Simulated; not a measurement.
# YCl3: a trial structure relaxed

Where does YCl3 go from the start given, structure reported for this formula (C2/m, No. 12)?

Computed with an electronic-structure code (DFT PBE, scalar-relativistic, plane waves, PAW, unless a step's input says otherwise).

### 1 The structure to begin with

The structure is monoclinic, space group C2/m (No. 12). The conventional cell has a = 6.920 Å, b = 11.940 Å, c = 6.440 Å, α = 90.00°, β = 111.00°, γ = 90.00°. Y (site symmetry 2) is surrounded by 6 Cl at 2.58 to 2.69 Å. Around Cl (site symmetry m) lie 2 Y at 2.63 Å. Cl (site symmetry 1) is surrounded by 2 Y at 2.58 to 2.69 Å.

Structure file:

```
CELL_PARAMETERS angstrom
3.46000 -5.97000 0.00000
3.46000 5.97000 0.00000
-2.30789 0.00000 6.01226
ATOMIC_POSITIONS crystal
Y 0.83400 0.16600 0.00000
Y 0.16600 0.83400 0.00000
Cl 0.21100 0.21100 0.24700
Cl 0.78900 0.78900 0.75300
Cl 0.05000 0.40800 0.76000
Cl 0.59200 0.95000 0.24000
Cl 0.95000 0.59200 0.24000
Cl 0.40800 0.05000 0.76000
```

### 2 Probe: one point at the start

File input.yaml:

```yaml
crystal:
  lattice:
    - [3.46, -5.97, 0.0]
    - [3.46, 5.97, 0.0]
    - [-2.30789, 0.0, 6.01226]
  atoms:
    - { symbol: "Y", position: [0.834, 0.166, 0.0] }
    - { symbol: "Y", position: [0.166, 0.834, 0.0] }
    - { symbol: Cl, position: [0.211, 0.211, 0.247] }
    - { symbol: Cl, position: [0.789, 0.789, 0.753] }
    - { symbol: Cl, position: [0.05, 0.408, 0.76] }
    - { symbol: Cl, position: [0.592, 0.95, 0.24] }
    - { symbol: Cl, position: [0.95, 0.592, 0.24] }
    - { symbol: Cl, position: [0.408, 0.05, 0.76] }
basis:
  ecutwfc: 420
kpoints:
  mp_grid: { grid: [4, 4, 4] }
hamiltonian:
  xc: pbe
scf:
  occupations: { method: gaussian, width: 0.1 }
  lower_state_search: "off"
output:
  forces: true
  stress: true
  eigenvalues: true
```

Command:

```sh
$ dft run input.yaml --threads 1 --pin off --max-ram 2560MiB --backend cpu --events-out ev --progress --plain --runs-dir out
```

The log of the run (excerpt; [...] marks lines left out):

```text
[...]
SCF converged after 6 iterations
Free energy (F): -14192.718514 eV
[...]
E sigma→0 (E₀):  -14192.718514 eV
Fermi energy:    3.405612 eV
[...]
--- Forces (eV/Å), atoms counted from 1 ---
  atom   1  Y      0.00000000     0.17716430     0.00000000
  atom   2  Y      0.00000000    -0.17716430     0.00000000
  atom   3  Cl     0.10473542     0.00000000     0.13349778
  atom   4  Cl    -0.10473542     0.00000000    -0.13349778
  atom   5  Cl     0.38758408     0.12169258    -0.14476031
  atom   6  Cl    -0.38758408     0.12169258     0.14476031
  atom   7  Cl    -0.38758408    -0.12169258     0.14476031
  atom   8  Cl     0.38758408    -0.12169258    -0.14476031
[...]
--- Stress (GPa, compression-positive) ---
        2.141505       0.000000      -1.155830
        0.000000       0.578021       0.000000
       -1.155830       0.000000       1.739898
  P = ⅓ Tr σ = 1.4865 GPa (14.865 kbar)
--- Band table (eV; the first three rows and the last of 24) ---
[...]
```

Wall time 8 s (1 thread of Intel Xeon 6975P-C (Granite Rapids), shared host); peak memory 0.55 GiB.

The probe gives pressure 1.5 GPa, largest force 0.43 eV/Å, gap on this mesh 4.65 eV.

### 3 The relaxation

input.yaml: that of step 2 with these lines changed.

```diff
@@ -21,4 +21,3 @@
 scf:
-  occupations: { method: gaussian, width: 0.1 }
-  lower_state_search: "off"
+  occupations: { method: gaussian, width: 0.02 }
 output:
@@ -27 +26,10 @@
   eigenvalues: true
+  write_density: true
+  write_potential: true
+  elf: true
+  volumetric_format: npy
+relax:
+  adjacent_minimum: "off"
+  f_tol: 0.01
+  max_steps: 80
+  cell: { stress_tol: 0.05 }
```

Command:

```sh
$ dft run input.yaml --threads 1 --pin off --max-ram 2560MiB --backend cpu --events-out ev --progress --plain --runs-dir out
```

The log of the run:

```text
Warning: RAYON_NUM_THREADS=1 ignored (pool sized by the plan → 1); use --threads N
Engine: dft, x86_64-unknown-linux-gnu
Pseudopotentials: kind: paw
Pseudopotential: Y, paw, valence charge 11, recommended cutoff 420 eV (normal), Y.paw
Pseudopotential: Cl, paw, valence charge 7, recommended cutoff 420 eV (normal), Cl.paw
Functional definition: PBE
  parameter kappa = 0.804
  parameter beta = 0.06672455060314922
  exchange = pbe_x(kappa = kappa, mu = beta*pi^2/3)
  correlation = pbe_c(beta = beta)
Crystal: 8 atoms, lattice volume = 248.381 Å³
Basis set: ecut = 420 eV, 4883 PW (Γ), exchange–correlation on 96×96×90 points (8 copies of the dense FFT grid, shifted against one another)
Bands: 40, of which v1, the nominal top of the filled ones, is band 32 counted from 1 (31 counted from 0)
Symmetry: 4 space group operations
Space group: C2/m (ITA 12), of the structure as read, at distance tolerance 6.3e-5 Å
k-points: 24 of 64
Non-local potential: Y, projectors of the file, l = 0: 3, l = 1: 2, l = 2: 2, l = 3: 1
Non-local potential: Cl, projectors of the file, l = 0: 2, l = 1: 2, l = 2: 2
PAW form: soft (Blöchl's): semilocal exchange-correlation on the pseudo side does not see the compensation charge
PAW one-centre angular grid: Y, 590 points (default); XC on 64 Gauss nodes
PAW one-centre angular grid: Cl, 110 points (default); XC on 64 Gauss nodes
Initial density: superposition of atomic densities (neutral atoms: chi_scale 0, normalization atom), corrected by the library's trained network
Initial wavefunctions: pseudopotential atomic-orbital guess
Functional: x = pbe(κ = 0.804, μ = 0.2195149727645171), c = pbe(β = 0.06672455060314922)
SCF iter   1: F=—  HF=-14192.716158 eV  |F-HF|=—  |Δ(HF+E_count)|=         —  Δρ=6.92e-4  dr2=1.04e-3  ethr=1.77e-3  ⟨swp⟩=7.2  Hψ=3953  notcnv=0
preconditioner: auto → Resta (q_TF=auto, 2.176 Å⁻¹)  ε∞=3.7  [insulator: Δε(μ)=4.640 eV  Ē_g=9.877 eV  σ=0.020 eV  W_gap=1.00  n_scr=44 (ndim 8)  ℏωp=16.3 eV  f_vac=0.144  D(μ)=0.00/eV (n_scr^D=0)  ε∞_Penn≈3.7]
SCF iter   2: F=—  HF=-14192.718419 eV  |F-HF|=—  |Δ(HF+E_count)|=   2.26e-3  Δρ=3.95e-4  dr2=3.37e-4  ethr=1.62e-6  ⟨swp⟩=3.0  Hψ=2081  notcnv=0  defer=41
SCF iter   3: F=—  HF=-14192.718670 eV  |F-HF|=—  |Δ(HF+E_count)|=   2.50e-4  Δρ=1.07e-4  dr2=3.87e-5  ethr=5.26e-7  ⟨swp⟩=2.4  Hψ=1562  notcnv=0  defer=41
SCF iter   4: F=—  HF=-14192.718510 eV  |F-HF|=—  |Δ(HF+E_count)|=   1.60e-4  Δρ=3.34e-5  dr2=3.31e-6  ethr=6.05e-8  ⟨swp⟩=2.0  Hψ=1345  notcnv=0  defer=41
SCF iter   5: F=—  HF=-14192.718513 eV  |F-HF|=—  |Δ(HF+E_count)|=   3.41e-6  Δρ=1.18e-5  dr2=5.37e-7  ethr=5.17e-9  ⟨swp⟩=2.0  Hψ=1301  notcnv=0  defer=41
SCF iter   6: F=-14192.718514 eV  HF=-14192.718514 eV  |F-HF|=2.35e-8  |Δ(HF+E_count)|=   5.21e-7  Δρ=2.71e-6  dr2=3.75e-8  ethr=1.56e-10  ⟨swp⟩=14.3  Hψ=7016  notcnv=0
SCF 1 converged in 6 iterations: F = -14192.718514 eV  dr2 = 3.75e-8
relax step   1: F+E_penalty+E_count = -14192.71851358 eV  Δ(F+E_penalty+E_count) = +0.000e0 eV  max|allowed force component| = 3.876e-1 eV/Å  Δτ_max = 0.0000 Å  P = +1.487 GPa  Ω = 248.381 Å³  (6 SCF iters, dr2 threshold 1.00e-7 eV, accepted)
Crystal: 8 atoms, lattice volume = 265.294 Å³
Basis set: ecut = 420 eV, 5155 PW (Γ), exchange–correlation on 96×96×90 points (8 copies of the dense FFT grid, shifted against one another)
Initial density: handed on by an earlier stage of this run
Initial wavefunctions: those handed on with the density
iter 1 solved again at ethr=2.59e-4 eV; its pass at ethr=3.10e-3 eV (dr2=1.66e-1 eV) is discarded
SCF iter   1: F=—  HF=-14192.870822 eV  |F-HF|=—  |Δ(HF+E_count)|=         —  Δρ=4.90e-3  dr2=1.71e-1  ethr=2.59e-4  ⟨swp⟩=1.3  Hψ=5004  notcnv=0
preconditioner: auto → Resta (q_TF=auto, 2.153 Å⁻¹)  ε∞=3.6  [insulator: Δε(μ)=4.827 eV  Ē_g=9.867 eV  σ=0.020 eV  W_gap=1.00  n_scr=44 (ndim 8)  ℏωp=15.8 eV  f_vac=0.191  D(μ)=0.00/eV (n_scr^D=0)  ε∞_Penn≈3.6]
SCF iter   2: F=—  HF=-14192.828376 eV  |F-HF|=—  |Δ(HF+E_count)|=   4.24e-2  Δρ=2.28e-3  dr2=2.85e-2  ethr=2.59e-4  ⟨swp⟩=2.8  Hψ=1613  notcnv=0
SCF iter   3: F=—  HF=-14192.821002 eV  |F-HF|=—  |Δ(HF+E_count)|=   7.37e-3  Δρ=7.11e-4  dr2=2.23e-3  ethr=4.46e-5  ⟨swp⟩=3.2  Hψ=1660  notcnv=0
SCF iter   4: F=—  HF=-14192.820980 eV  |F-HF|=—  |Δ(HF+E_count)|=   2.28e-5  Δρ=1.66e-4  dr2=1.02e-4  ethr=3.48e-6  ⟨swp⟩=2.2  Hψ=1626  notcnv=0  defer=2
SCF iter   5: F=—  HF=-14192.820902 eV  |F-HF|=—  |Δ(HF+E_count)|=   7.79e-5  Δρ=4.66e-5  dr2=7.41e-6  ethr=1.59e-7  ⟨swp⟩=2.0  Hψ=1600  notcnv=0  defer=2
SCF iter   6: F=-14192.820911 eV  HF=-14192.820911 eV  |F-HF|=5.86e-7  |Δ(HF+E_count)|=   8.95e-6  Δρ=8.43e-6  dr2=2.78e-7  ethr=1.25e-9  ⟨swp⟩=12.7  Hψ=7603  notcnv=0
SCF 2 converged in 6 iterations: F = -14192.820911 eV  dr2 = 2.78e-7
relax step   2: F+E_penalty+E_count = -14192.82091124 eV  Δ(F+E_penalty+E_count) = -1.024e-1 eV  max|allowed force component| = 1.180e-1 eV/Å  Δτ_max = 0.1043 Å  P = -0.180 GPa  Ω = 265.294 Å³  energy of the carried Pulay correction = -2.240e-4 eV  (6 SCF iters, dr2 threshold 8.00e-7 eV, accepted)
Crystal: 8 atoms, lattice volume = 268.683 Å³
Basis set: ecut = 420 eV, 5255 PW (Γ), exchange–correlation on 96×96×90 points (8 copies of the dense FFT grid, shifted against one another)
iter 1 solved again at ethr=2.36e-5 eV; its pass at ethr=3.10e-3 eV (dr2=1.51e-2 eV) is discarded
SCF iter   1: F=—  HF=-14192.843719 eV  |F-HF|=—  |Δ(HF+E_count)|=         —  Δρ=2.42e-3  dr2=1.49e-2  ethr=2.36e-5  ⟨swp⟩=2.5  Hψ=5012  notcnv=0
preconditioner: auto → Resta (q_TF=auto, 2.148 Å⁻¹)  ε∞=3.6  [insulator: Δε(μ)=4.860 eV  Ē_g=9.752 eV  σ=0.020 eV  W_gap=1.00  n_scr=44 (ndim 8)  ℏωp=15.7 eV  f_vac=0.194  D(μ)=0.00/eV (n_scr^D=0)  ε∞_Penn≈3.6]
SCF iter   2: F=—  HF=-14192.840430 eV  |F-HF|=—  |Δ(HF+E_count)|=   3.29e-3  Δρ=1.07e-3  dr2=2.37e-3  ethr=2.33e-5  ⟨swp⟩=2.1  Hψ=1563  notcnv=0
SCF iter   3: F=—  HF=-14192.840242 eV  |F-HF|=—  |Δ(HF+E_count)|=   1.87e-4  Δρ=2.51e-4  dr2=1.83e-4  ethr=3.70e-6  ⟨swp⟩=2.0  Hψ=1372  notcnv=0
SCF iter   4: F=—  HF=-14192.840133 eV  |F-HF|=—  |Δ(HF+E_count)|=   1.10e-4  Δρ=3.92e-5  dr2=7.83e-6  ethr=2.86e-7  ⟨swp⟩=2.4  Hψ=1538  notcnv=0
SCF iter   5: F=-14192.840137 eV  HF=-14192.840137 eV  |F-HF|=1.78e-7  |Δ(HF+E_count)|=   3.66e-6  Δρ=9.55e-6  dr2=4.73e-7  ethr=1.25e-9  ⟨swp⟩=11.9  Hψ=7620  notcnv=0
SCF 3 converged in 5 iterations: F = -14192.840137 eV  dr2 = 4.73e-7
relax step   3: F+E_penalty+E_count = -14192.84013676 eV  Δ(F+E_penalty+E_count) = -1.923e-2 eV  max|allowed force component| = 5.393e-2 eV/Å  Δτ_max = 0.0671 Å  P = -0.053 GPa  Ω = 268.683 Å³  energy of the carried Pulay correction = -2.671e-4 eV  (5 SCF iters, dr2 threshold 8.00e-7 eV, accepted)
[... 11 lines left out ...]
relax step   4: F+E_penalty+E_count = -14192.85953967 eV  Δ(F+E_penalty+E_count) = -1.940e-2 eV  max|allowed force component| = 2.159e-2 eV/Å  Δτ_max = 0.0620 Å  P = -0.032 GPa  Ω = 281.136 Å³  energy of the carried Pulay correction = -4.208e-4 eV  (6 SCF iters, dr2 threshold 3.11e-7 eV, accepted)
[... 11 lines left out ...]
relax step   5: F+E_penalty+E_count = -14192.86096071 eV  Δ(F+E_penalty+E_count) = -1.421e-3 eV  max|allowed force component| = 8.077e-3 eV/Å  Δτ_max = 0.0145 Å  P = -0.003 GPa  Ω = 282.982 Å³  energy of the carried Pulay correction = -4.430e-4 eV  (6 SCF iters, dr2 threshold 3.14e-8 eV, accepted)
[... 12 lines left out ...]
relax step   6: F+E_penalty+E_count = -14192.86104640 eV  Δ(F+E_penalty+E_count) = -8.569e-5 eV  max|allowed force component| = 2.793e-3 eV/Å  Δτ_max = 0.0052 Å  P = +0.015 GPa  Ω = 284.006 Å³  energy of the carried Pulay correction = -4.552e-4 eV  (7 SCF iters, accepted)
[... 12 lines left out ...]
relax step   7: F+E_penalty+E_count = -14192.86106164 eV  Δ(F+E_penalty+E_count) = -1.524e-5 eV  max|allowed force component| = 1.592e-3 eV/Å  Δτ_max = 0.0020 Å  P = +0.004 GPa  Ω = 284.453 Å³  energy of the carried Pulay correction = -4.606e-4 eV  (7 SCF iters, accepted)
Basis set: ecut = 420 eV, 5571 PW (Γ), exchange–correlation on 96×96×96 points (8 copies of the dense FFT grid, shifted against one another)
Initial wavefunctions: pseudopotential atomic-orbital guess (no wavefunctions were taken with the density)
iter 1 solved again at ethr=3.84e-7 eV; its pass at ethr=3.10e-3 eV (dr2=2.46e-4 eV) is discarded
SCF iter   1: F=—  HF=-14192.862425 eV  |F-HF|=—  |Δ(HF+E_count)|=         —  Δρ=1.40e-4  dr2=5.99e-6  ethr=3.84e-7  ⟨swp⟩=3.0  Hψ=6603  notcnv=0
preconditioner: auto → Resta (q_TF=auto, 2.128 Å⁻¹)  ε∞=3.4  [insulator: Δε(μ)=4.997 eV  Ē_g=9.769 eV  σ=0.020 eV  W_gap=1.00  n_scr=44 (ndim 8)  ℏωp=15.3 eV  f_vac=0.241  D(μ)=0.00/eV (n_scr^D=0)  ε∞_Penn≈3.4]
SCF iter   2: F=—  HF=-14192.863105 eV  |F-HF|=—  |Δ(HF+E_count)|=   6.81e-4  Δρ=7.29e-5  dr2=1.61e-6  ethr=9.36e-9  ⟨swp⟩=2.0  Hψ=1472  notcnv=0
SCF iter   3: F=—  HF=-14192.863261 eV  |F-HF|=—  |Δ(HF+E_count)|=   1.55e-4  Δρ=2.00e-6  dr2=5.89e-9  ethr=2.52e-9  ⟨swp⟩=2.0  Hψ=1536  notcnv=0
SCF iter   4: F=—  HF=-14192.863261 eV  |F-HF|=—  |Δ(HF+E_count)|=   1.91e-8  Δρ=6.17e-7  dr2=4.61e-10  ethr=9.20e-12  ⟨swp⟩=2.0  Hψ=1526  notcnv=0
SCF iter   5: F=-14192.863261 eV  HF=-14192.863261 eV  |F-HF|=1.78e-10  |Δ(HF+E_count)|=   2.19e-9  Δρ=1.63e-7  dr2=5.00e-11  ethr=1.00e-12  ⟨swp⟩=6.8  Hψ=4725  notcnv=0
SCF 8 converged in 5 iterations: F = -14192.863261 eV  dr2 = 5.00e-11
relax step   8: F+E_penalty+E_count = -14192.86326064 eV  Δ(F+E_penalty+E_count) = -2.199e-3 eV  max|allowed force component| = 1.528e-3 eV/Å  Δτ_max = 0.0000 Å  P = +0.018 GPa  Ω = 284.453 Å³  stress off target by 3.66e-2 GPa  SCF on the basis re-selected at this cell (its energy is not comparable with the rows above)  (5 SCF iters)
basis re-selected at this cell: Δ(F+E_penalty+E_count) = -2.199e-3 eV, ΔP = +0.014 GPa vs the last step (what re-selecting the basis moved, of the pressure what is left beyond the Pulay correction that the steps carried, after the strain that the cell walked since its last selection, with what the two solves' SCF thresholds leave and, on support functions, any second-order correction that the steps lacked; it is no measure of the basis error at this ecutwfc). The dense FFT grid was sized anew with the basis: this SCF ran on 48×48×48 points, the steps before it on 48×48×45, so part of this shift can come from that change (see relax.cell in the input reference). This SCF's stress stands 3.66e-2 GPa from its target on what of the cell is left free (relax.cell.stress_tol is 5.00e-2 GPa) and its largest allowed force component is 1.53e-3 eV/Å (relax.f_tol is 1.00e-2 eV/Å): within both
SCF converged after 5 iterations
Free energy (F): -14192.863261 eV
Harris-Foulkes:  -14192.863261 eV  (|F-HF|=1.78e-10)
Internal energy: -14192.863261 eV  (E = F + TS)
E sigma→0 (E₀):  -14192.863261 eV
Fermi energy:    2.233647 eV
--- Per-component energies (eV) ---
  E_band       = -608.121662
  E_kinetic    = 1573.627177
  E_local      = -4353.554973  (includes V_loc(G=0)·N_el)
  E_nonlocal   = 269.297268
  E_hartree    = 1560.351911
  E_xc         = -990.431651
  E_vxc        = -1131.229655  (∫ρ·V_xc dr)
  E_paw        = -9605.982444  (= ΣΔE_a)
  E_vpaw       = -86.965651  (= ΣTr[D̂ρ^β])
  E_aug_tail   = 0.000545  (compensation charges beyond the density's cutoff)
  E_ewald      = -2646.171092
  E_smearing   = -0.000000  (= −TS)
  E_closure    = 0.000000  (closes the sum)
  Σ components = -14192.863261   (vs F -14192.863261, Δ=0.00e0)
--- Forces (eV/Å), atoms counted from 1 ---
  atom   1  Y      0.00000000    -0.00131378     0.00000000
  atom   2  Y     -0.00000000     0.00131378    -0.00000000
  atom   3  Cl     0.00010546     0.00000000    -0.00019091
  atom   4  Cl    -0.00010546    -0.00000000     0.00019091
  atom   5  Cl     0.00135117    -0.00152803    -0.00036803
  atom   6  Cl    -0.00135117    -0.00152803     0.00036803
  atom   7  Cl    -0.00135117     0.00152803     0.00036803
  atom   8  Cl     0.00135117     0.00152803    -0.00036803
  max |Σ_I F_I| component: 4.34e-19 eV/Å
--- Stress (GPa, compression-positive) ---
        0.007806       0.000000      -0.002921
        0.000000       0.010966       0.000000
       -0.002921       0.000000       0.036275
  P = ⅓ Tr σ = 0.0183 GPa (0.183 kbar)
--- Band table (eV; the first three rows and the last of 24) ---
  k-point 0: bands = ["-40.7296", "-40.7205", "-20.8241", "-20.8240", "-20.7934", "-20.7215", "-20.6962", "-20.6955", "-13.1097", "-12.7162", "-12.7105", "-12.6312", "-12.6250", "-12.5720", "-2.3957", "-2.2817", "-1.7916", "-1.7486", "-1.7041", "-1.6891", "-1.6736", "-1.6472", "-1.3981", "-0.9868", "-0.9860", "-0.8752", "-0.4618", "-0.4363", "-0.4039", "-0.3974", "-0.3870", "-0.2955", "5.1494", "5.2736", "5.2856", "5.3059", "5.3621", "5.3644", "6.0592", "7.2319"]
  k-point 1: bands = ["-40.7296", "-40.7205", "-20.8241", "-20.8240", "-20.7935", "-20.7215", "-20.6962", "-20.6955", "-13.0937", "-12.7162", "-12.7111", "-12.6311", "-12.6250", "-12.5900", "-2.3971", "-2.1612", "-1.7741", "-1.7616", "-1.6833", "-1.6816", "-1.6638", "-1.6576", "-1.4334", "-1.0170", "-0.9732", "-0.8411", "-0.5495", "-0.4363", "-0.4195", "-0.4116", "-0.4070", "-0.3767", "5.1188", "5.2595", "5.2921", "5.3223", "5.3607", "5.3614", "6.4639", "7.2273"]
  k-point 2: bands = ["-40.7296", "-40.7205", "-20.8241", "-20.8240", "-20.7936", "-20.7215", "-20.6962", "-20.6955", "-13.0764", "-12.7162", "-12.7121", "-12.6310", "-12.6242", "-12.6097", "-2.3940", "-2.0096", "-1.7727", "-1.7429", "-1.7106", "-1.6993", "-1.6737", "-1.6390", "-1.3992", "-1.0087", "-0.9893", "-0.8535", "-0.7617", "-0.4409", "-0.4292", "-0.4200", "-0.3986", "-0.3843", "5.0869", "5.2735", "5.2873", "5.3059", "5.3503", "5.3856", "7.1841", "7.2339"]
  k-point 23: bands = ["-40.7265", "-40.7236", "-20.8363", "-20.7936", "-20.7710", "-20.7446", "-20.7276", "-20.6831", "-12.9192", "-12.8324", "-12.7473", "-12.6701", "-12.6411", "-12.5623", "-2.2983", "-2.0858", "-1.9766", "-1.8658", "-1.8018", "-1.6787", "-1.5887", "-1.3023", "-1.1945", "-1.1810", "-0.9367", "-0.7977", "-0.7210", "-0.5794", "-0.5530", "-0.4672", "-0.3469", "-0.3381", "4.8462", "4.8467", "5.1993", "5.2671", "5.6789", "5.7811", "6.6301", "6.9818"]
--- Relaxed structure (7 steps of the walk, 7 accepted, 1 SCFs on fresh bases) ---
  F+E_penalty+E_count = -14192.86326064 eV   max|allowed force component| = 1.528e-3 eV/Å   (the final SCF, on the basis selected at the relaxed cell)
  cell:  # Å, volume = 284.4534 Å³
    - [3.4955555558600584, -6.045670299018694, 0.012370800232554118]
    - [3.4955555558600584, 6.045670299018694, 0.012370800232554118]
    - [-2.3101101862449984, 0.0, 6.721907553521923]
  atoms:
    - { symbol: Y, position: [0.8333865887714429, 0.16661341122855727, -4.336808689942018e-19] }
    - { symbol: Y, position: [0.16661341122855727, 0.8333865887714429, -4.336808689942018e-19] }
    - { symbol: Cl, position: [0.19690183542674136, 0.19690183542674136, 0.22296397036993632] }
    - { symbol: Cl, position: [0.8030981645732589, 0.8030981645732589, 0.7770360296300638] }
    - { symbol: Cl, position: [0.05257240844609107, 0.4273066532160037, 0.7780945443207988] }
    - { symbol: Cl, position: [0.5726933467839964, 0.9474275915539091, 0.22190545567920142] }
    - { symbol: Cl, position: [0.9474275915539091, 0.5726933467839964, 0.22190545567920142] }
    - { symbol: Cl, position: [0.4273066532160037, 0.05257240844609107, 0.7780945443207988] }
```

Run time: 66 s. Hardware: 1 thread of Intel Xeon 6975P-C (Granite Rapids), shared host; peak memory 0.61 GiB.

Step by step:

```
step  E - E(step 1) (eV/cell)  largest force component (eV/Å)  pressure (GPa)  volume (Å³)
   1                   0.0000                          0.3876            1.49       248.38
   2                  -0.1024                          0.1180           -0.18       265.29
   3                  -0.1216                          0.0539           -0.05       268.68
   4                  -0.1410                          0.0216           -0.03       281.14
   5                  -0.1424                          0.0081            0.00       282.98
   6                  -0.1425                          0.0028            0.01       284.01
   7                  -0.1425                          0.0016            0.00       284.45
   8                  -0.1447                          0.0015            0.02       284.45
```

Step 1 is the start. Step 8 repeats the geometry before it on a plane-wave basis chosen anew for that cell, so its energy need not be comparable with the rows above.

Lengths and angles in the start's conventional setting:

|  | before | after | change |
| --- | --- | --- | --- |
| a (Å) | 6.920 | 6.991 | +1.0 % |
| b (Å) | 11.940 | 12.091 | +1.3 % |
| c (Å) | 6.440 | 7.108 | +10.4 % |
| β (°) | 111.00 | 108.76 | -2.0 % |
| volume (Å³/atom) | 31.05 | 35.56 | +14.5 % |
| shortest distance (Å) | 2.585 | 2.657 | +2.8 % |
| space group (0.01 Å) | C2/m | C2/m | same |

The end holds layers, chains or molecules that no bond joins, and this functional has no dispersion term, so the space between them comes out too large.

The run keeps the 4 symmetry operations of the start, so it could not have lowered the symmetry.

Axes a, b and c in the maps are those of this run's conventional cell (a, b, c = 6.991, 12.091, 7.108 Å).

Density in a lattice plane of the grid's cell (edges 6.99 and 12.09 Å, at 0.222 of the third edge), which holds Cl.

Values in e/Å³, 12 rows by 6 columns:
```
0.06 0.53 0.11 0.01 0.10 0.13
0.07 0.05 0.03 0.02 1.41 1.77
0.05 0.58 0.74 0.05 0.58 0.74
0.02 1.41 1.77 0.07 0.05 0.03
0.01 0.10 0.13 0.06 0.53 0.11
0.01 0.00 0.01 0.14 0.51 0.61
0.01 0.10 0.13 0.06 0.53 0.11
0.02 1.41 1.77 0.07 0.05 0.03
0.05 0.58 0.74 0.05 0.58 0.74
0.07 0.05 0.03 0.02 1.41 1.77
0.06 0.53 0.11 0.01 0.10 0.13
0.14 0.51 0.61 0.01 0.00 0.01
```
Columns run along the first of these edges and rows up along the second, over one cell in 6 and 12 even steps from the bottom left corner. Atoms in the plane (fractional): Cl at (0.20, 0.00), Cl at (0.70, 0.50), Cl at (0.26, 0.69), Cl at (0.76, 0.19), Cl at (0.26, 0.31), Cl at (0.76, 0.81).

ELF in the same plane.

Ten even steps from '0' (0.00) to '9' (0.87):
```
49999830023300
03786200389982
00000000799997
00156510696498
03999960399996
06964980015651
07999970000000
03899820378620
00233004999983
00000007973995
00233004999983
03899820378620
07999970000000
06964980015651
03999960399996
00156510696498
00000000799997
03786200389982
49999830023300
79739950000000
```
Columns run along the first of these edges and rows up along the second, over one cell in 14 and 20 even steps from the bottom left corner. Atoms in the plane (fractional): Cl at (0.20, 0.00), Cl at (0.70, 0.50), Cl at (0.26, 0.69), Cl at (0.76, 0.19), Cl at (0.26, 0.31), Cl at (0.76, 0.81).

Both are smooth fields of the valence electrons: close to the nuclei they are not physical.

Outside the cores ELF peaks at 0.90 in the shell around Cl, 0.8 Å from Cl.

(Continued in part 2 of 2.)
